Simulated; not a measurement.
# Ti2CuSb3: structure and electronic properties, part 3 of 4

Aim: for Ti2CuSb3, relax cell and atoms and see whether it has a gap, which orbitals make up the states near it and how charge is shared.

DFT r2SCAN, scalar-relativistic, plane waves, PAW.

## (4) Full relaxation

input.yaml reads:

```yaml
crystal:
  lattice:
    - [3.7919234147, 0.0, 0.0]
    - [0.0, 3.7919234147, 0.0]
    - [0.0, 0.0, 8.2727655459]
  atoms:
    - { symbol: Ti, position: [0.0, 0.5, 0.7371207959] }
    - { symbol: Ti, position: [0.5, 0.0, 0.2628792041] }
    - { symbol: Cu, position: [0.0, 0.0, 0.0] }
    - { symbol: Sb, position: [0.0, 0.5, 0.3750137893] }
    - { symbol: Sb, position: [0.5, 0.0, 0.6249862107] }
    - { symbol: Sb, position: [0.5, 0.5, 0.0] }
basis:
  ecutwfc: 500
kpoints:
  mp_grid: { grid: [10, 10, 4] }
hamiltonian:
  xc: r2scan
scf:
  occupations: { method: gaussian, width: 0.1 }
output:
  forces: true
  stress: true
  eigenvalues: true
relax:
  adjacent_minimum: "off"
  f_tol: 0.005
  max_steps: 80
  cell: { stress_tol: 0.05 }
```

On the command line:

```
dft run input.yaml --threads 1 --pin off --max-ram 2560MiB --backend cpu --events-out ev --progress --plain --runs-dir out
```

The log of the run, cut to the lines that bear on the results:

```text
Warning: RAYON_NUM_THREADS=1 ignored (pool sized by the plan → 1); use --threads N
[...]
Pseudopotentials: kind: paw
Pseudopotential: Ti, paw, valence charge 12, recommended cutoff 500 eV (meta_gga), Ti.paw
Pseudopotential: Cu, paw, valence charge 19, recommended cutoff 500 eV (meta_gga), Cu.paw
Pseudopotential: Sb, paw, valence charge 15, recommended cutoff 500 eV (meta_gga), Sb.paw
Functional definition: r2SCAN
[...]
Crystal: 6 atoms, lattice volume = 118.951 Å³
[...]
  cell:  # Å, volume = 118.5411 Å³
    - [3.790362039959499, 0.0, -2.375910527856898e-33]
    - [0.0, 3.790362039959499, 0.0]
    - [-5.183477777741636e-33, 0.0, 8.25101891659719]
  atoms:
    - { symbol: Ti, position: [-2.0951005998168034e-34, 0.5, 0.7367617987388663] }
    - { symbol: Ti, position: [0.5, 0.0, 0.2632382012611337] }
    - { symbol: Cu, position: [4.444152787490187e-35, 0.0, 0.0] }
    - { symbol: Sb, position: [3.999737508741169e-34, 0.5, 0.37396991496598264] }
    - { symbol: Sb, position: [0.5, 0.0, 0.6260300850340174] }
    - { symbol: Sb, position: [0.5, 0.5, 0.0] }
```

Run time: 7.2 min. Hardware: 1 thread of Arm Neoverse V1, shared host; peak memory 0.8 GiB.

The steps of the relaxation:

| step | E - E(step 1) (eV/cell) | largest force component (eV/Å) | pressure (GPa) | volume (Å³) |
| --- | --- | --- | --- | --- |
| 1 | 0.0000 | 0.0484 | -0.36 | 118.95 |
| 2 | 0.0003 | 0.0626 | 0.48 | 118.00 |
| 3 | -0.0012 | 0.0017 | 0.00 | 118.54 |
| 4 | -0.0010 | 0.0017 | 0.00 | 118.54 |

Step 1 is the start. Step 4 repeats the geometry before it on a plane-wave basis chosen anew for that cell, so its energy need not be comparable with the rows above. Step 2 was tried and not accepted.

|  | before | after | change |
| --- | --- | --- | --- |
| a (Å) | 3.792 | 3.790 | 0.0 % |
| b (Å) | 3.792 | 3.790 | 0.0 % |
| c (Å) | 8.273 | 8.251 | -0.3 % |
| volume (Å³/atom) | 19.83 | 19.76 | -0.3 % |
| shortest distance (Å) | 2.681 | 2.680 | 0.0 % |
| space group (0.01 Å) | P-4m2 | P-4m2 | same |

The run keeps the 8 symmetry operations of the start, so it could not have lowered the symmetry.

## (5) Changing settings: dispersion d3bj, dr2_threshold 1.0e-09

input.yaml reads:

```yaml
crystal:
  lattice:
    - [3.79036204, 0.0, 0.0]
    - [0.0, 3.79036204, 0.0]
    - [0.0, 0.0, 8.2510189166]
  atoms:
    - { symbol: Ti, position: [0.0, 0.5, 0.7367617987] }
    - { symbol: Ti, position: [0.5, 0.0, 0.2632382013] }
    - { symbol: Cu, position: [0.0, 0.0, 0.0] }
    - { symbol: Sb, position: [0.0, 0.5, 0.373969915] }
    - { symbol: Sb, position: [0.5, 0.0, 0.626030085] }
    - { symbol: Sb, position: [0.5, 0.5, 0.0] }
basis:
  ecutwfc: 500
kpoints:
  mp_grid: { grid: [10, 10, 4] }
hamiltonian:
  xc: r2scan
  dispersion: d3bj
scf:
  occupations: { method: gaussian, width: 0.1 }
  convergence: { dr2_threshold: 1.0e-09 }
output:
  forces: true
  eigenvalues: true
  stress: true
```

On the command line:

```
dft run input.yaml --threads 1 --pin off --max-ram 2560MiB --backend cpu --events-out ev --progress --plain --runs-dir out
```

The log of the run, cut to the lines that bear on the results:

```text
Warning: the engine holds no damping parameters fitted to this dispersion correction and functional, so the run takes those fitted to r2scan beside the three-body term, which d3bj leaves out (hamiltonian.dispersion, under Limitations)
Warning: output.stress: scf.convergence.dr2_threshold = 1e-9 eV is looser than the 6e-10 eV advised for a printed stress (1e-10 eV for each atom of the cell: 6). What an SCF threshold leaves in a stress goes as its square root, and in the free energy as the threshold itself, and one [...]
Warning: RAYON_NUM_THREADS=1 ignored (pool sized by the plan → 1); use --threads N
[...]
Pseudopotentials: kind: paw
[...]
Free energy (F): -31141.002565 eV
[...]
E sigma→0 (E₀):  -31140.991443 eV
Entropy (-TS):   -0.022243 eV (-3.707 meV/atom)
Fermi energy:    13.457950 eV
[...]
--- Forces (eV/Å), atoms counted from 1 ---
  atom   1  Ti     0.00000000     0.00000000    -0.00089934
  atom   2  Ti     0.00000000     0.00000000     0.00089934
  atom   3  Cu    -0.00000000     0.00000000     0.00000000
  atom   4  Sb     0.00000000     0.00000000    -0.00158891
  atom   5  Sb     0.00000000     0.00000000     0.00158891
  atom   6  Sb     0.00000000     0.00000000     0.00000000
[...]
--- Stress (GPa, compression-positive) ---
       -2.293066       0.000000      -0.000000
        0.000000      -2.293066       0.000000
       -0.000000       0.000000      -2.269786
  P = ⅓ Tr σ = -2.2853 GPa (-22.853 kbar)
--- Band table (eV; the first three rows and the last of 63) ---
[...]
```

Run time: 2 min. Hardware: 1 thread of Arm Neoverse V1, shared host; peak memory 0.77 GiB.

```csv
run,ending,energy change,pressure (GPa),gap (eV),force (eV/Å),cycles,time
step 4,converged,0,0.0,0.00,0.00,-,7.2 min
variant,converged,-275.4 meV/atom (offset of the dispersion model),-2.3,0.00,0.00,13,2 min
```

Changing the dispersion term and convergence setting moves the energy by -275.4 meV/atom, and the pressure goes from 0.0 to -2.3 GPa. The dispersion term adds attraction between atoms and pulls the pressure down.

## (6) Electronic structure at the relaxed geometry

input.yaml reads:

```yaml
crystal:
  lattice:
    - [3.79036204, 0.0, 0.0]
    - [0.0, 3.79036204, 0.0]
    - [0.0, 0.0, 8.2510189166]
  atoms:
    - { symbol: Ti, position: [0.0, 0.5, 0.7367617987] }
    - { symbol: Ti, position: [0.5, 0.0, 0.2632382013] }
    - { symbol: Cu, position: [0.0, 0.0, 0.0] }
    - { symbol: Sb, position: [0.0, 0.5, 0.373969915] }
    - { symbol: Sb, position: [0.5, 0.0, 0.626030085] }
    - { symbol: Sb, position: [0.5, 0.5, 0.0] }
basis:
  ecutwfc: 500
kpoints:
  mp_grid: { grid: [10, 10, 4] }
  band_path:
    path:
      - [[0.0, 0.0, 0.0], [0.0, 0.5, 0.0], [0.5, 0.5, 0.0], [0.0, 0.0, 0.0], [0.0, 0.0, 0.5], [0.0, 0.5, 0.5], [0.5, 0.5, 0.5], [0.0, 0.0, 0.5]]
      - [[0.0, 0.5, 0.0], [0.0, 0.5, 0.5]]
      - [[0.5, 0.5, 0.0], [0.5, 0.5, 0.5]]
    npoints: 14
hamiltonian:
  xc: r2scan
scf:
  occupations: { method: gaussian, width: 0.1 }
  n_extra_bands: 15
output:
  forces: true
  stress: true
  eigenvalues: true
  populations: true
  dos: { projected: true, de: 0.02, nscf_kmesh: { grid: [15, 15, 6] } }
  bader: true
  write_density: true
  write_potential: true
  elf: true
  volumetric_format: npy
```

On the command line:

```
dft run input.yaml --threads 1 --pin off --max-ram 2560MiB --backend cpu --events-out ev --progress --plain --runs-dir out
```

The log of the run:

```text
Warning: RAYON_NUM_THREADS=1 ignored (pool sized by the plan → 1); use --threads N
scf.n_extra_bands = 15 over 44 filled bands (N_el = 88.0): the run solves 59 bands
Engine: dft, aarch64-unknown-linux-gnu
Pseudopotentials: kind: paw
Pseudopotential: Ti, paw, valence charge 12, recommended cutoff 500 eV (meta_gga), Ti.paw
Pseudopotential: Cu, paw, valence charge 19, recommended cutoff 500 eV (meta_gga), Cu.paw
Pseudopotential: Sb, paw, valence charge 15, recommended cutoff 500 eV (meta_gga), Sb.paw
Functional definition: r2SCAN
  parameter k0 = 0.174
  parameter k1 = 0.065
  parameter a1 = 4.9479
  exchange = r2scan_x(k0 = k0, k1 = k1, a1 = a1)
  correlation = r2scan_c
Crystal: 6 atoms, lattice volume = 118.541 Å³
Basis set: ecut = 500 eV, 3023 PW (Γ), exchange–correlation on 120×120×256 points (64 copies of the dense FFT grid, shifted against one another)
Bands: 59, of which v1, the nominal top of the filled ones, is band 44 counted from 1 (43 counted from 0)
Symmetry: 8 space group operations
Space group: P-4m2 (ITA 115), of the structure as read, at distance tolerance 4.9e-5 Å
k-points: 63 of 400 (time reversal used)
Non-local potential: Ti, projectors of the file, l = 0: 3, l = 1: 2, l = 2: 3, l = 3: 1
Non-local potential: Cu, projectors of the file, l = 0: 3, l = 1: 2, l = 2: 3, l = 3: 1
Non-local potential: Sb, projectors of the file, l = 0: 2, l = 1: 2, l = 2: 2, l = 3: 2
PAW form: soft (Blöchl's): semilocal exchange-correlation on the pseudo side does not see the compensation charge
PAW frozen core: Ti, regenerated for the run's functional (the file was generated under x = pbe(κ = 0.804, μ = 0.2195149727645171), c = pbe(β = 0.06672455060314922))
PAW frozen core: Cu, regenerated for the run's functional (the file was generated under x = pbe(κ = 0.804, μ = 0.2195149727645171), c = pbe(β = 0.06672455060314922))
PAW frozen core: Sb, regenerated for the run's functional (the file was generated under x = pbe(κ = 0.804, μ = 0.2195149727645171), c = pbe(β = 0.06672455060314922))
PAW one-centre angular grid: Ti, 590 points (default); XC on 160 Gauss nodes
PAW one-centre angular grid: Cu, 590 points (default); XC on 160 Gauss nodes
PAW one-centre angular grid: Sb, 590 points (default); XC on 160 Gauss nodes
Initial density: superposition of atomic densities (neutral atoms: chi_scale 0, normalization atom), corrected by the library's trained network
Initial wavefunctions: pseudopotential atomic-orbital guess
Functional: x = r2scan, c = r2scan; τ floored in thin density (d = 2e-4 eV/Å³)
SCF iter   1: F=—  HF=-31139.359932 eV  |F-HF|=—  |Δ(HF+E_count)|=         —  Δρ=2.90e-2  dr2=1.18e0  dr2_τ=3.22e-2  ethr=1.77e-3  ⟨swp⟩=5.8  Hψ=13865  notcnv=0  defer=82
preconditioner: auto → Kerker (q_TF=auto, 2.596 Å⁻¹)  [metal: Δε(μ)=0.010 eV  Ē_g=7.848 eV  σ=0.100 eV  W_gap=0.06  n_scr=38 (ndim 8)  ℏωp=19.9 eV  f_vac=0.000  D(μ)=4.12/eV (n_scr^D=38)]
SCF iter   2: F=—  HF=-31139.409659 eV  |F-HF|=—  |Δ(HF+E_count)|=   4.97e-2  Δρ=2.17e-2  dr2=3.74e-1  dr2_τ=2.31e-2  ethr=1.34e-3  ⟨swp⟩=2.1  Hψ=5531  notcnv=0  defer=431
SCF iter   3: F=—  HF=-31139.352649 eV  |F-HF|=—  |Δ(HF+E_count)|=   5.70e-2  Δρ=8.29e-3  dr2=7.32e-2  dr2_τ=6.95e-4  ethr=4.25e-4  ⟨swp⟩=2.0  Hψ=7152  notcnv=0  defer=424
SCF iter   4: F=—  HF=-31139.347914 eV  |F-HF|=—  |Δ(HF+E_count)|=   4.74e-3  Δρ=3.15e-3  dr2=1.21e-2  dr2_τ=3.83e-4  ethr=8.32e-5  ⟨swp⟩=1.9  Hψ=4007  notcnv=0  defer=424
SCF iter   5: F=—  HF=-31139.349951 eV  |F-HF|=—  |Δ(HF+E_count)|=   2.04e-3  Δρ=1.49e-3  dr2=1.88e-3  dr2_τ=4.43e-5  ethr=1.37e-5  ⟨swp⟩=2.0  Hψ=4490  notcnv=0  defer=424
SCF iter   6: F=—  HF=-31139.350259 eV  |F-HF|=—  |Δ(HF+E_count)|=   3.08e-4  Δρ=3.89e-4  dr2=2.06e-4  dr2_τ=6.95e-6  ethr=2.13e-6  ⟨swp⟩=1.8  Hψ=4463  notcnv=0  defer=424
SCF iter   7: F=—  HF=-31139.350284 eV  |F-HF|=—  |Δ(HF+E_count)|=   2.47e-5  Δρ=1.87e-4  dr2=4.79e-5  dr2_τ=2.67e-7  ethr=2.35e-7  ⟨swp⟩=2.0  Hψ=6005  notcnv=0  defer=424
SCF iter   8: F=—  HF=-31139.350301 eV  |F-HF|=—  |Δ(HF+E_count)|=   1.73e-5  Δρ=4.98e-5  dr2=4.41e-6  dr2_τ=7.85e-8  ethr=5.44e-8  ⟨swp⟩=2.0  Hψ=4249  notcnv=0  defer=424
SCF iter   9: F=—  HF=-31139.350302 eV  |F-HF|=—  |Δ(HF+E_count)|=   1.26e-6  Δρ=3.38e-5  dr2=1.63e-6  dr2_τ=9.54e-9  ethr=5.01e-9  ⟨swp⟩=2.0  Hψ=4420  notcnv=0  defer=424
SCF iter  10: F=—  HF=-31139.350302 eV  |F-HF|=—  |Δ(HF+E_count)|=   1.68e-8  Δρ=1.14e-5  dr2=2.89e-7  dr2_τ=6.64e-9  ethr=1.85e-9  ⟨swp⟩=2.0  Hψ=4105  notcnv=0  defer=424
SCF iter  11: F=-31139.350302 eV  HF=-31139.350302 eV  |F-HF|=3.40e-9  |Δ(HF+E_count)|=   2.70e-8  Δρ=3.22e-6  dr2=1.39e-8  dr2_τ=4.54e-10  ethr=1.14e-10  ⟨swp⟩=14.0  Hψ=25141  notcnv=0
SCF 1 converged in 11 iterations: F = -31139.350302 eV  dr2 = 1.39e-8
NSCF: frozen V_eff on 129 k-points
NSCF: frozen V_eff on 144 k-points
SCF converged after 11 iterations
Free energy (F): -31139.350302 eV
Harris-Foulkes:  -31139.350302 eV  (|F-HF|=3.40e-9)
Internal energy: -31139.328060 eV  (E = F + TS)
E sigma→0 (E₀):  -31139.339181 eV
Entropy (-TS):   -0.022243 eV (-3.707 meV/atom)
Fermi energy:    13.457968 eV
--- Per-component energies (eV) ---
  E_band       = -1153.295546
  E_kinetic    = 1468.841713
  E_local      = -11106.492760  (includes V_loc(G=0)·N_el)
  E_nonlocal   = 1507.373812
  E_hartree    = 5007.912485
  E_xc         = -653.529880
  E_vxc        = -701.227172  (∫ρ·V_xc dr)
  E_paw        = -17605.224302  (= ΣΔE_a)
  E_vpaw       = -2385.591720  (= ΣTr[D̂ρ^β])
  E_aug_tail   = 0.000326  (compensation charges beyond the density's cutoff)
  E_vtau       = 47.975949  (kinetic-family band-sum trace: ∫τ·v_τ [+ j·A + Jᵃ·Aᵃ] dr)
  E_ewald      = -9758.919544
  E_core_change = 0.710089  (= ΣΔE_core)
  E_smearing   = -0.022243  (= −TS)
  E_closure    = 0.000000  (closes the sum)
  Σ components = -31139.350302   (vs F -31139.350302, Δ=0.00e0)
--- Forces (eV/Å), atoms counted from 1 ---
  atom   1  Ti     0.00000000     0.00000000    -0.00174850
  atom   2  Ti     0.00000000     0.00000000     0.00174850
  atom   3  Cu    -0.00000000     0.00000000     0.00000000
  atom   4  Sb     0.00000000     0.00000000    -0.00101418
  atom   5  Sb     0.00000000     0.00000000     0.00101418
  atom   6  Sb     0.00000000     0.00000000     0.00000000
  max |Σ_I F_I| component: 7.55e-17 eV/Å
--- Stress (GPa, compression-positive) ---
       -0.005833       0.000000      -0.000000
        0.000000      -0.005833       0.000000
       -0.000000       0.000000       0.009377
  P = ⅓ Tr σ = -0.0008 GPa (-0.008 kbar)
--- Band table (eV; the first three rows and the last of 63) ---
  k-point 0: bands = ["-103.1079", "-58.9540", "-58.9540", "-58.9015", "-46.0294", "-46.0292", "-21.2748", "-21.2728", "-21.2693", "-21.2693", "-21.1787", "-21.1787", "-15.9819", "-15.9796", "-15.9388", "-15.9388", "-15.9376", "-15.8692", "-15.8545", "-15.8534", "-15.8534", "-15.8444", "-15.8309", "-15.8179", "-15.8071", "-15.8065", "-15.8065", "1.0383", "2.6129", "3.8787", "9.4451", "9.8588", "10.3615", "10.3619", "10.3897", "10.3897", "10.9972", "11.9098", "11.9098", "12.2319", "12.2319", "12.4666", "12.7984", "14.0903", "14.0903", "14.4143", "14.4219", "14.4299", "15.3545", "15.8685", "15.8685", "16.1839", "17.0649", "17.0649", "17.5435", "19.1562", "19.8199", "20.6248", "20.6700"]
  k-point 1: bands = ["-103.1079", "-58.9540", "-58.9540", "-58.9015", "-46.0294", "-46.0292", "-21.2745", "-21.2731", "-21.2693", "-21.2693", "-21.1786", "-21.1786", "-15.9816", "-15.9796", "-15.9389", "-15.9389", "-15.9375", "-15.8695", "-15.8546", "-15.8532", "-15.8532", "-15.8445", "-15.8311", "-15.8179", "-15.8069", "-15.8065", "-15.8065", "1.1715", "2.1863", "4.3410", "8.7387", "9.9220", "10.3615", "10.3919", "10.3919", "10.3975", "11.6129", "11.9024", "11.9024", "12.2110", "12.2110", "12.5106", "12.8239", "14.2109", "14.2109", "14.3317", "14.4077", "14.4442", "14.8903", "15.6566", "15.6566", "16.5923", "17.2227", "17.2227", "17.5970", "19.1997", "19.6786", "20.4153", "21.2443"]
  k-point 2: bands = ["-103.1079", "-58.9540", "-58.9540", "-58.9015", "-46.0293", "-46.0293", "-21.2740", "-21.2735", "-21.2693", "-21.2693", "-21.1786", "-21.1786", "-15.9814", "-15.9796", "-15.9390", "-15.9390", "-15.9374", "-15.8698", "-15.8546", "-15.8530", "-15.8530", "-15.8446", "-15.8312", "-15.8179", "-15.8067", "-15.8066", "-15.8066", "1.4691", "1.6955", "4.7384", "8.2226", "9.9384", "10.3615", "10.3941", "10.3941", "10.4091", "11.8948", "11.8948", "12.0104", "12.1913", "12.1913", "12.5984", "13.0550", "13.8921", "14.3584", "14.3584", "14.4005", "14.4515", "14.7426", "15.4407", "15.4407", "17.0524", "17.3596", "17.3596", "17.4221", "19.3823", "19.6332", "19.8383", "21.1860"]
  k-point 62: bands = ["-103.1079", "-58.9543", "-58.9543", "-58.9015", "-46.0265", "-46.0265", "-21.2948", "-21.2942", "-21.2700", "-21.2700", "-21.2059", "-21.2042", "-15.9939", "-15.9447", "-15.9447", "-15.9447", "-15.9224", "-15.8680", "-15.8621", "-15.8539", "-15.8539", "-15.8330", "-15.8330", "-15.8075", "-15.8006", "-15.7821", "-15.7821", "4.2137", "4.6028", "4.6028", "8.5457", "8.6260", "8.7979", "8.7979", "10.1612", "10.2385", "10.2385", "10.5916", "11.0183", "11.0331", "11.0528", "11.6584", "11.8937", "12.1337", "12.1337", "13.4215", "15.1702", "15.1702", "15.3548", "15.3548", "15.9045", "16.5550", "16.5550", "17.3579", "17.6685", "17.6685", "17.7575", "18.6583", "22.2474"]
--- Löwdin populations: 6 sites ---
  site symbol       q [e]
     0     Ti     11.5621
     1     Ti     11.5621
     2     Cu     18.5698
     3     Sb     15.2392
     4     Sb     15.2392
     5     Sb     15.3582
  spilling = 0.005334 (of n_electrons = 88.000000)
--- Bader charges: 6 sites ---
  site symbol  charge [e]  shift [e]
     0     Ti      1.2885     0.0047
     1     Ti      1.2885     0.0047
     2     Cu     -0.2640     0.0028
     3     Sb     -0.8446     0.0030
     4     Sb     -0.8446     0.0030
     5     Sb     -0.6237     0.0005
  estimated error of the sums over rays = 6.8e-4 e
```

Wall time 7.2 min (1 thread of Arm Neoverse V1, shared host); peak memory 1.1 GiB.

By site:

```csv
atom,Löwdin electrons,Bader charge (e),Bader volume (Å³)
Ti1,11.56,+1.29,11.4
Ti2,11.56,+1.29,11.4
Cu3,18.57,-0.26,15.4
Sb4,15.24,-0.84,27.8
Sb5,15.24,-0.84,27.8
Sb6,15.36,-0.62,24.8
```

The Löwdin counts miss 0.47 of the 88 electrons, which the atomic orbitals do not span, so they are no charges.

bands.tsv at the labelled points (eV, zero at the Fermi level; the bands nearest the Fermi level):

```
point  band 40  band 41  band 42  band 43  band 44  band 45  band 46  band 47
    Γ    -1.23    -1.23    -0.99    -0.66     0.63     0.63     0.96     0.96
    X    -1.26    -1.12    -0.89    -0.83     0.37     0.51     0.86     1.65
    M    -2.31    -2.27    -2.09    -1.84    -1.84    -1.38     0.05     1.89
    Γ    -1.23    -1.23    -0.99    -0.66     0.63     0.63     0.96     0.96
    Z    -1.27    -1.27    -0.86    -0.40     0.43     0.90     0.90     0.94
    R    -1.90    -1.35    -1.32    -0.18     0.25     0.51     0.99     1.72
    A    -2.42    -2.40    -1.80    -1.56    -1.32    -1.32    -0.04     1.71
    Z    -1.27    -1.27    -0.86    -0.40     0.43     0.90     0.90     0.94
    X    -1.26    -1.12    -0.89    -0.83     0.37     0.51     0.86     1.65
    R    -1.90    -1.35    -1.32    -0.18     0.25     0.51     0.99     1.72
    M    -2.31    -2.27    -2.09    -1.84    -1.84    -1.38     0.05     1.89
    A    -2.42    -2.40    -1.80    -1.56    -1.32    -1.32    -0.04     1.71
```

States per cell in windows of 1 eV, from dos.tsv and pdos.tsv (zero at the Fermi level):

| from | to | total | Ti 3d | Cu 3d | Sb 5p |
| --- | --- | --- | --- | --- | --- |
| -8 | -7 | 0.00 | 0.00 | 0.00 | 0.00 |
| -7 | -6 | 0.35 | 0.02 | 0.02 | 0.19 |
| -6 | -5 | 1.43 | 0.11 | 0.12 | 0.86 |
| -5 | -4 | 3.74 | 0.37 | 0.69 | 2.20 |
| -4 | -3 | 7.24 | 0.47 | 4.98 | 1.45 |
| -3 | -2 | 5.80 | 0.65 | 3.08 | 1.61 |
| -2 | -1 | 5.51 | 1.94 | 0.54 | 2.63 |
| -1 | 0 | 3.95 | 2.21 | 0.23 | 1.19 |
| 0 | 1 | 4.11 | 3.19 | 0.11 | 0.42 |
| 1 | 2 | 5.43 | 4.45 | 0.04 | 0.53 |
| 2 | 3 | 4.85 | 2.92 | 0.05 | 1.18 |
| 3 | 4 | 3.95 | 1.65 | 0.02 | 1.52 |
| 4 | 5 | 3.15 | 0.91 | 0.01 | 1.34 |
| 5 | 6 | 2.96 | 0.29 | 0.01 | 0.65 |

Below -8 eV lie 60 or so more states.

Density in a lattice plane of the grid's cell (edges 3.79 and 8.25 Å, at 0.000 of the third edge), which holds Ti and Cu and Sb.

Ten even steps from '0' (0.07 e/Å³) to '9' (70.25 e/Å³):
```
210000000001
000000000000
000000000000
000000000000
000000000000
000000000000
000001210000
000001210000
000000000000
000000000000
000000000000
000000000000
000000000000
000000100000
000001110000
000000000000
000000000000
000000000000
210000000001
940000000004
```
Columns run along the first of these edges and rows up along the second, over one cell in 12 and 20 even steps from the bottom left corner. Atoms in the plane (fractional): Ti at (0.50, 0.26), Cu at (0.00, 0.00), Sb at (0.50, 0.63).

ELF in the same plane.

Ten even steps from ' ' (0.00) to '@' (0.93):
```
++--::..............::--
::........      ........
::::::....      ....::::
------------------------
====++++==------==++++==
==++**++--::..::--++**++
--==++==::      ::==++==
..--==--::      ::--==--
  ..--==--::..::--==--..
    ::==++======++==::  
    ..--++******++--..  
........................
--::..  ..==++==..  ..::
==--....++++--++++....--
==--....**--  --**....--
--::..  --******--  ..::
::::::......::......::::
::::::::::......::::::::
++--::..::::::::::..::--
@@##::..::::..::::..::##
```
Columns run along the first of these edges and rows up along the second, over one cell in 12 and 20 even steps from the bottom left corner. Atoms in the plane (fractional): Ti at (0.50, 0.26), Cu at (0.00, 0.00), Sb at (0.50, 0.63).

Both are smooth fields of the valence electrons: close to the nuclei they are not physical.

The highest ELF values outside the cores: 0.65 on the Sb–Ti line, 1.4 Å from Sb.

(Part 3 of 4 ends here.)
